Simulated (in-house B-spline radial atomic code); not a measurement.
# Ds⁶⁴⁺: binding energies from hole states

Wanted: ΔSCF binding energies of Ds⁶⁴⁺.

Method: Dirac-Hartree-Fock, average of configuration, Fermi nucleus, basis-set limit. Code: in-house B-spline radial atomic code version 1.

## (1) The system

| Property | Result |
| --- | --- |
| element | darmstadtium (Z = 110) |
| charge | +64 |
| electrons | 46 |
| configuration | [Kr] 4d10 |
| Hamiltonian | Dirac-Coulomb |
| nucleus | Fermi, rms radius 6.052 fm |

The outer shells:

[Kr] 4d10
```
[Kr] core
4d [↑↓][↑↓][↑↓][↑↓][↑↓]
```

Input settings:

```ini
Z = 110
electrons = 46.0
configuration = [Kr] 4d10
hamiltonian = dirac
method = hf
spin_polarised = False
nucleus = fermi
rms_radius = 6.0522139476378785
mass_number = 282
atomic_mass = 282.166174
speed_of_light = 137.035999084
```

This reference run was done before. Its total energy is -41763.481175 hartree, and its levels are (the highest eight at most):

| orbital | occupation | energy (eV) | <r> (bohr) |
| --- | --- | --- | --- |
| 3p3/2 | 4 | -10671.8 | 0.1235 |
| 3d3/2 | 4 | -9932.99 | 0.1054 |
| 3d5/2 | 6 | -9510.31 | 0.1115 |
| 4s1/2 | 2 | -6113.69 | 0.2250 |
| 4p1/2 | 2 | -5881.09 | 0.2198 |
| 4p3/2 | 4 | -5089.04 | 0.2531 |
| 4d3/2 | 4 | -4735.89 | 0.2412 |
| 4d5/2 | 6 | -4595.98 | 0.2499 |

## (2) The 1s hole

The settings differ from step 1 so:

```diff
@@ -1,4 +1,4 @@
 Z = 110
-electrons = 46.0
-configuration = [Kr] 4d10
+electrons = 45.0
+configuration = 1s1 2s2 2p6 3s2 3p6 3d10 4s2 4p6 4d10
 hamiltonian = dirac
```

The program writes no log. Results of the run, from its result record (rounded, main fields):

```text
{
  "status": "converged",
  "scf [iteration, energy, orbital gradient]": [
    [1, -34688.6038723, 15.9],
    [2, -34894.1292643, 1.59],
    [3, -34897.3676133, 0.683],
    [4, -34897.9710503, 0.296],
    [5, -34898.1070711, 0.0394],
    [6, -34898.1096122, 0.000335],
    [7, -34898.1096123, 9.73e-06],
    [8, -34898.1096123, 8.68e-08]
  ],
  "energy [hartree]": {"total": -34898.1096123, "kinetic": 48479.3367144, "nuclear": -90079.668646, "coulomb": 7098.04179688, "exact_exchange": -395.819477625},
  "breit [hartree]": {"gaunt": 42.58317, "retardation": -5.425293, "frequency_dependence": -1.307248},
  "qed [hartree]": {"self_energy": 51.02793, "uehling": -17.12547, "wichmann_kroll": 1.069835},
  "recoil [hartree]": 0.03971899,
  "total_with_corrections [hartree]": -34827.2469694,
  "orbitals [hartree, bohr; first row names the columns]": [
    ["name", "occ", "eps", "<r>"],
    ["1s1/2", 1.0, -6958.6432, 0.010152],
    ["2s1/2", 2.0, -1525.8925, 0.041348],
    ["2p1/2", 2.0, -1496.2783, 0.03212],
    ["2p3/2", 4.0, -1123.515, 0.045125],
    ["3s1/2", 2.0, -510.32039, 0.10841],
    ["3p1/2", 2.0, -494.16983, 0.10004],
    ["3p3/2", 4.0, -401.91792, 0.1222],
    ["3d3/2", 4.0, -374.72059, 0.10413],
    ["3d5/2", 6.0, -358.50288, 0.11023],
    ["4s1/2", 2.0, -230.39095, 0.22261],
    ["4p1/2", 2.0, -222.38581, 0.21674],
    ["4p3/2", 4.0, -192.12009, 0.25006],
    ["4d3/2", 4.0, -179.0578, 0.23799],
    ["4d5/2", 6.0, -173.67094, 0.24673]
  ],
  "sum_r [bohr^k]": {"-1": 819.3756, "1": 6.632529, "2": 1.455048},
  "energy_minus_base [hartree]": 6865.37156,
  "energy_minus_base_with_corrections [hartree]": 6813.3281
}
```

It took 0.66 s on 1 thread, shared host.

energy_minus_base is the energy less that of the reference run.

## (3) The 2s hole

The settings differ from step 2 so:

```diff
@@ -2,3 +2,3 @@
 electrons = 45.0
-configuration = 1s1 2s2 2p6 3s2 3p6 3d10 4s2 4p6 4d10
+configuration = 1s2 2s1 2p6 3s2 3p6 3d10 4s2 4p6 4d10
 hamiltonian = dirac
```

Results of the run:

```text
{
  "status": "converged",
  "scf [iteration, energy, orbital gradient]": [
    [1, -40063.5140113, 15.9],
    [2, -40262.4180753, 2.04],
    [3, -40265.4624678, 0.867],
    [4, -40266.0313791, 0.368],
    [5, -40266.1600835, 0.0552],
    [6, -40266.1624474, 0.000364],
    [7, -40266.1624475, 9.61e-06],
    [8, -40266.1624475, 7.3e-08]
  ],
  "energy [hartree]": {"total": -40266.1624476, "kinetic": 56774.7729014, "nuclear": -103897.717769, "coulomb": 7315.8804506, "exact_exchange": -459.098030627},
  "breit [hartree]": {"gaunt": 74.82994, "retardation": -7.455515, "frequency_dependence": -2.448961},
  "qed [hartree]": {"self_energy": 73.29065, "uehling": -25.14906, "wichmann_kroll": 1.582418},
  "recoil [hartree]": 0.04019881,
  "total_with_corrections [hartree]": -40151.4727886,
  "orbitals [hartree, bohr; first row names the columns]": [
    ["name", "occ", "eps", "<r>"],
    ["1s1/2", 2.0, -6895.6778, 0.010167],
    ["2s1/2", 1.0, -1518.0116, 0.041674],
    ["2p1/2", 2.0, -1479.5574, 0.032442],
    ["2p3/2", 4.0, -1116.2185, 0.045369],
    ["3s1/2", 2.0, -508.10616, 0.10876],
    ["3p1/2", 2.0, -491.23156, 0.10062],
    ["3p3/2", 4.0, -400.66648, 0.12257],
    ["3d3/2", 4.0, -374.43754, 0.10431],
    ["3d5/2", 6.0, -358.36621, 0.11036],
    ["4s1/2", 2.0, -229.72084, 0.22321],
    ["4p1/2", 2.0, -221.49435, 0.2176],
    ["4p3/2", 4.0, -191.71572, 0.25059],
    ["4d3/2", 4.0, -178.94586, 0.23822],
    ["4d5/2", 6.0, -173.60977, 0.24688]
  ],
  "sum_r [bohr^k]": {"-1": 945.2067, "1": 6.614908, "2": 1.458079},
  "energy_minus_base [hartree]": 1497.31873,
  "energy_minus_base_with_corrections [hartree]": 1489.10228
}
```

Wall time 0.78 s (1 thread, shared host).

Radial density 4πr²n(r) and radial functions P(r) = rR(r):

```csv
r (bohr),4πr²n,2s1/2,4d5/2
0.000923,55.87,1.9050,0.0001
0.00132,79.74,2.2316,0.0002
0.00190,109.8,2.5411,0.0006
0.00272,142.3,2.7568,0.0015
0.00391,171.4,2.7753,0.0042
0.00561,187.0,2.4413,0.0111
0.00804,182.8,1.5866,0.0288
0.0115,167.3,0.1155,0.0716
0.0166,166.1,-1.9050,0.1725
0.0237,190.2,-3.8207,0.3743
0.0341,199.2,-4.8119,0.7356
0.0489,173.5,-4.1700,1.2067
0.0701,194.2,-2.3761,1.4867
0.101,203.3,-0.7754,0.9649
0.144,111.9,-0.1296,-0.5817
0.207,106.8,-0.0062,-2.1248
0.297,68.63,0.0019,-1.9916
0.426,8.151,0.0006,-0.7530
0.611,0.1048,0.0000,-0.0938
0.877,6.285e-05,0.0000,-0.0025
```

On the record's full grid the radial density has clear maxima near r = 0.0067, 0.028, 0.084, 0.21 bohr.

X-ray form factor of the spherical density:

| sinθ/λ (1/Å) | f (electrons) |
| --- | --- |
| 0 | 45.000 |
| 0.1 | 44.893 |
| 0.2 | 44.573 |
| 0.3 | 44.048 |
| 0.4 | 43.330 |
| 0.6 | 41.373 |
| 0.8 | 38.861 |
| 1 | 35.980 |
| 1.4 | 29.877 |
| 1.8 | 24.343 |
| 2.5 | 17.662 |
| 4 | 11.552 |
| 6 | 6.685 |

## (4) The 2p1/2 hole

In configurations, a minus sign after the shell means j = l − 1/2 and a plus sign j = l + 1/2; the count of electrons follows.

The settings differ from step 3 so:

```diff
@@ -2,3 +2,3 @@
 electrons = 45.0
-configuration = 1s2 2s1 2p6 3s2 3p6 3d10 4s2 4p6 4d10
+configuration = 1s2 2s2 2p-1 2p+4 3s2 3p6 3d10 4s2 4p6 4d10
 hamiltonian = dirac
```

Results of the run:

```text
{
  "status": "converged",
  "scf [iteration, energy, orbital gradient]": [
    [1, -40100.9122996, 15.9],
    [2, -40301.3823569, 1.93],
    [3, -40304.4826252, 0.821],
    [4, -40305.0618795, 0.351],
    [5, -40305.1928839, 0.0533],
    [6, -40305.195292, 0.000369],
    [7, -40305.1952921, 1.02e-05],
    [8, -40305.1952922, 7.3e-08]
  ],
  "energy [hartree]": {"total": -40305.1952922, "kinetic": 56805.4406592, "nuclear": -103925.488959, "coulomb": 7275.4103131, "exact_exchange": -460.557304976},
  "breit [hartree]": {"gaunt": 71.48821, "retardation": -7.26674, "frequency_dependence": -2.444639},
  "qed [hartree]": {"self_energy": 77.40019, "uehling": -26.57005, "wichmann_kroll": 1.654575},
  "recoil [hartree]": 0.04594882,
  "total_with_corrections [hartree]": -40190.8877924,
  "orbitals [hartree, bohr; first row names the columns]": [
    ["name", "occ", "eps", "<r>"],
    ["1s1/2", 2.0, -6904.7004, 0.010157],
    ["2s1/2", 2.0, -1518.3139, 0.041536],
    ["2p1/2", 1.0, -1485.2445, 0.032541],
    ["2p3/2", 4.0, -1119.4043, 0.045288],
    ["3s1/2", 2.0, -508.89945, 0.10869],
    ["3p1/2", 2.0, -491.15948, 0.10051],
    ["3p3/2", 4.0, -401.11162, 0.12245],
    ["3d3/2", 4.0, -374.39957, 0.1043],
    ["3d5/2", 6.0, -358.53467, 0.11028],
    ["4s1/2", 2.0, -229.94642, 0.22302],
    ["4p1/2", 2.0, -221.49472, 0.21757],
    ["4p3/2", 4.0, -191.85551, 0.25041],
    ["4d3/2", 4.0, -178.94002, 0.23821],
    ["4d5/2", 6.0, -173.66948, 0.24677]
  ],
  "sum_r [bohr^k]": {"-1": 945.5066, "1": 6.620418, "2": 1.457451},
  "energy_minus_base [hartree]": 1458.28588,
  "energy_minus_base_with_corrections [hartree]": 1449.68728
}
```

Wall time 0.67 s (1 thread, shared host).

## (5) The 2p3/2 hole

The settings differ from step 4 so:

```diff
@@ -2,3 +2,3 @@
 electrons = 45.0
-configuration = 1s2 2s2 2p-1 2p+4 3s2 3p6 3d10 4s2 4p6 4d10
+configuration = 1s2 2s2 2p-2 2p+3 3s2 3p6 3d10 4s2 4p6 4d10
 hamiltonian = dirac
```

Results of the run:

```text
{
  "status": "converged",
  "scf [iteration, energy, orbital gradient]": [
    [1, -40463.0581647, 15.9],
    [2, -40660.9848826, 1.89],
    [3, -40664.0016532, 0.805],
    [4, -40664.5660205, 0.344],
    [5, -40664.6938608, 0.0517],
    [6, -40664.696195, 0.000357],
    [7, -40664.6961951, 1e-05],
    [8, -40664.6961952, 7.35e-08]
  ],
  "energy [hartree]": {"total": -40664.6961952, "kinetic": 58419.5163807, "nuclear": -105952.77742, "coulomb": 7336.82179661, "exact_exchange": -468.256952505},
  "breit [hartree]": {"gaunt": 75.26981, "retardation": -7.235855, "frequency_dependence": -1.856874},
  "qed [hartree]": {"self_energy": 78.01147, "uehling": -27.06469, "wichmann_kroll": 1.692004},
  "recoil [hartree]": 0.04326136,
  "total_with_corrections [hartree]": -40545.8370672,
  "orbitals [hartree, bohr; first row names the columns]": [
    ["name", "occ", "eps", "<r>"],
    ["1s1/2", 2.0, -6891.9835, 0.010164],
    ["2s1/2", 2.0, -1514.8688, 0.041595],
    ["2p1/2", 2.0, -1479.2836, 0.032472],
    ["2p3/2", 3.0, -1116.9452, 0.045538],
    ["3s1/2", 2.0, -508.28067, 0.10881],
    ["3p1/2", 2.0, -491.02425, 0.10066],
    ["3p3/2", 4.0, -400.41256, 0.12252],
    ["3d3/2", 4.0, -374.42375, 0.10432],
    ["3d5/2", 6.0, -358.16808, 0.11043],
    ["4s1/2", 2.0, -229.76043, 0.2232],
    ["4p1/2", 2.0, -221.43285, 0.21766],
    ["4p3/2", 4.0, -191.64099, 0.25067],
    ["4d3/2", 4.0, -178.9444, 0.23822],
    ["4d5/2", 6.0, -173.55539, 0.24696]
  ],
  "sum_r [bohr^k]": {"-1": 963.9467, "1": 6.61302, "2": 1.458457},
  "energy_minus_base [hartree]": 1098.78498,
  "energy_minus_base_with_corrections [hartree]": 1094.73801
}
```

It took 0.71 s on 1 thread, shared host.

## (6) The 3s hole

The settings differ from step 5 so:

```diff
@@ -2,3 +2,3 @@
 electrons = 45.0
-configuration = 1s2 2s2 2p-2 2p+3 3s2 3p6 3d10 4s2 4p6 4d10
+configuration = 1s2 2s2 2p6 3s1 3p6 3d10 4s2 4p6 4d10
 hamiltonian = dirac
```

Results of the run:

```text
{
  "status": "converged",
  "scf [iteration, energy, orbital gradient]": [
    [1, -41080.3713992, 15.6],
    [2, -41261.5708339, 2.06],
    [3, -41264.1423878, 0.888],
    [4, -41264.6259551, 0.385],
    [5, -41264.7363097, 0.0517],
    [6, -41264.7382552, 0.000361],
    [7, -41264.7382553, 9.88e-06],
    [8, -41264.7382553, 8.03e-08]
  ],
  "energy [hartree]": {"total": -41264.7382553, "kinetic": 58706.6334879, "nuclear": -106965.735634, "coulomb": 7474.71584867, "exact_exchange": -480.351957696},
  "breit [hartree]": {"gaunt": 78.86199, "retardation": -7.86118, "frequency_dependence": -2.382159},
  "qed [hartree]": {"self_energy": 77.2588, "uehling": -26.56021, "wichmann_kroll": 1.664073},
  "recoil [hartree]": 0.04153419,
  "total_with_corrections [hartree]": -41143.7154021,
  "orbitals [hartree, bohr; first row names the columns]": [
    ["name", "occ", "eps", "<r>"],
    ["1s1/2", 2.0, -6879.6991, 0.010167],
    ["2s1/2", 2.0, -1507.596, 0.041705],
    ["2p1/2", 2.0, -1469.6335, 0.032559],
    ["2p3/2", 4.0, -1109.1162, 0.045521],
    ["3s1/2", 1.0, -506.56399, 0.10939],
    ["3p1/2", 2.0, -487.93147, 0.10109],
    ["3p3/2", 4.0, -398.3361, 0.12314],
    ["3d3/2", 4.0, -372.14922, 0.10494],
    ["3d5/2", 6.0, -356.43445, 0.11095],
    ["4s1/2", 2.0, -229.08936, 0.22359],
    ["4p1/2", 2.0, -220.78851, 0.21829],
    ["4p3/2", 4.0, -191.16942, 0.25126],
    ["4d3/2", 4.0, -178.41985, 0.23898],
    ["4d5/2", 6.0, -173.16075, 0.24757]
  ],
  "sum_r [bohr^k]": {"-1": 973.1398, "1": 6.570676, "2": 1.455929},
  "energy_minus_base [hartree]": 498.74292,
  "energy_minus_base_with_corrections [hartree]": 496.859671
}
```

Run time: 0.68 s. Hardware: 1 thread, shared host.

## (7) The 3p1/2 hole

The settings differ from step 6 so:

```diff
@@ -2,3 +2,3 @@
 electrons = 45.0
-configuration = 1s2 2s2 2p6 3s1 3p6 3d10 4s2 4p6 4d10
+configuration = 1s2 2s2 2p6 3s2 3p-1 3p+4 3d10 4s2 4p6 4d10
 hamiltonian = dirac
```

Results of the run:

```text
{
  "status": "converged",
  "scf [iteration, energy, orbital gradient]": [
    [1, -41097.0407858, 15.7],
    [2, -41279.6833168, 2.14],
    [3, -41282.2465209, 0.932],
    [4, -41282.7294514, 0.406],
    [5, -41282.839971, 0.0518],
    [6, -41282.8418906, 0.000349],
    [7, -41282.8418907, 1.1e-05],
    [8, -41282.8418907, 9.85e-08]
  ],
  "energy [hartree]": {"total": -41282.8418907, "kinetic": 58727.9479027, "nuclear": -106989.683818, "coulomb": 7459.88155085, "exact_exchange": -480.987526699},
  "breit [hartree]": {"gaunt": 78.19428, "retardation": -7.832479, "frequency_dependence": -2.416877},
  "qed [hartree]": {"self_energy": 78.18973, "uehling": -26.8947, "wichmann_kroll": 1.680442},
  "recoil [hartree]": 0.04299879,
  "total_with_corrections [hartree]": -41161.8784884,
  "orbitals [hartree, bohr; first row names the columns]": [
    ["name", "occ", "eps", "<r>"],
    ["1s1/2", 2.0, -6881.5591, 0.010165],
    ["2s1/2", 2.0, -1508.7597, 0.041666],
    ["2p1/2", 2.0, -1469.9195, 0.032585],
    ["2p3/2", 4.0, -1109.8951, 0.04551],
    ["3s1/2", 2.0, -505.97355, 0.10915],
    ["3p1/2", 1.0, -489.10888, 0.10134],
    ["3p3/2", 4.0, -399.00152, 0.12304],
    ["3d3/2", 4.0, -371.95081, 0.1049],
    ["3d5/2", 6.0, -356.81786, 0.11088],
    ["4s1/2", 2.0, -229.28158, 0.22363],
    ["4p1/2", 2.0, -220.6823, 0.21811],
    ["4p3/2", 4.0, -191.2643, 0.25117],
    ["4d3/2", 4.0, -178.44997, 0.23891],
    ["4d5/2", 6.0, -173.22226, 0.24748]
  ],
  "sum_r [bohr^k]": {"-1": 973.369, "1": 6.576255, "2": 1.456595},
  "energy_minus_base [hartree]": 480.639285,
  "energy_minus_base_with_corrections [hartree]": 478.696585
}
```

Run time: 0.67 s. Hardware: 1 thread, shared host.

## (8) The 3p3/2 hole

The settings differ from step 7 so:

```diff
@@ -2,3 +2,3 @@
 electrons = 45.0
-configuration = 1s2 2s2 2p6 3s2 3p-1 3p+4 3d10 4s2 4p6 4d10
+configuration = 1s2 2s2 2p6 3s2 3p-2 3p+3 3d10 4s2 4p6 4d10
 hamiltonian = dirac
```

Results of the run:

```text
{
  "status": "converged",
  "scf [iteration, energy, orbital gradient]": [
    [1, -41191.0734834, 15.8],
    [2, -41368.6351461, 1.86],
    [3, -41371.0776881, 0.805],
    [4, -41371.538437, 0.351],
    [5, -41371.6440559, 0.0488],
    [6, -41371.6458767, 0.000414],
    [7, -41371.6458768, 8.76e-06],
    [8, -41371.6458768, 1.02e-07]
  ],
  "energy [hartree]": {"total": -41371.6458768, "kinetic": 59126.8935981, "nuclear": -107508.677037, "coulomb": 7494.463693, "exact_exchange": -484.326130873},
  "breit [hartree]": {"gaunt": 79.01801, "retardation": -7.832256, "frequency_dependence": -2.24247},
  "qed [hartree]": {"self_energy": 78.33485, "uehling": -27.03271, "wichmann_kroll": 1.690645},
  "recoil [hartree]": 0.04221734,
  "total_with_corrections [hartree]": -41249.6675945,
  "orbitals [hartree, bohr; first row names the columns]": [
    ["name", "occ", "eps", "<r>"],
    ["1s1/2", 2.0, -6878.2841, 0.010167],
    ["2s1/2", 2.0, -1507.134, 0.041684],
    ["2p1/2", 2.0, -1468.8207, 0.032563],
    ["2p3/2", 4.0, -1108.2137, 0.045564],
    ["3s1/2", 2.0, -505.31435, 0.1092],
    ["3p1/2", 2.0, -487.93375, 0.10114],
    ["3p3/2", 3.0, -398.54397, 0.12349],
    ["3d3/2", 4.0, -371.80181, 0.10502],
    ["3d5/2", 6.0, -355.8925, 0.11101],
    ["4s1/2", 2.0, -229.10996, 0.22381],
    ["4p1/2", 2.0, -220.69161, 0.21839],
    ["4p3/2", 4.0, -191.0536, 0.2511],
    ["4d3/2", 4.0, -178.32801, 0.23911],
    ["4d5/2", 6.0, -173.05932, 0.24774]
  ],
  "sum_r [bohr^k]": {"-1": 978.0901, "1": 6.560086, "2": 1.453616},
  "energy_minus_base [hartree]": 391.835299,
  "energy_minus_base_with_corrections [hartree]": 390.907479
}
```

Run time: 0.83 s. Hardware: 1 thread, shared host.

## (9) Binding energies

| hole | ΔSCF (eV) | with Breit, QED, recoil (eV) | −ε of the parent (eV) | −ε less ΔSCF (eV) |
| --- | --- | --- | --- | --- |
| 1s | 186816.3 | 185400.1 | 186904.3 | 88.02 |
| 2s | 40744.1 | 40520.5 | 40781.2 | 37.12 |
| 2p1/2 | 39682.0 | 39448.0 | 39726.7 | 44.75 |
| 2p3/2 | 29899.5 | 29789.3 | 29933.1 | 33.65 |
| 3s | 13571.5 | 13520.2 | 13582.9 | 11.37 |
| 3p1/2 | 13078.9 | 13026.0 | 13091.9 | 13.02 |
| 3p3/2 | 10662.4 | 10637.1 | 10671.8 | 9.38 |

What this shows: Koopmans' values overshoot, as they freeze the orbitals; relaxation lowers the cost by 88.0 eV for 1s and 9.38 eV for 3p3/2. The difference of the 1s and 2p3/2 holes gives a Kα1 line at 155610.8 eV for this charge state (with Breit, QED and recoil). The spin-orbit splitting of the 2p hole is 9658.66 eV with those corrections. Values are for the free ion, measured from the vacuum level.
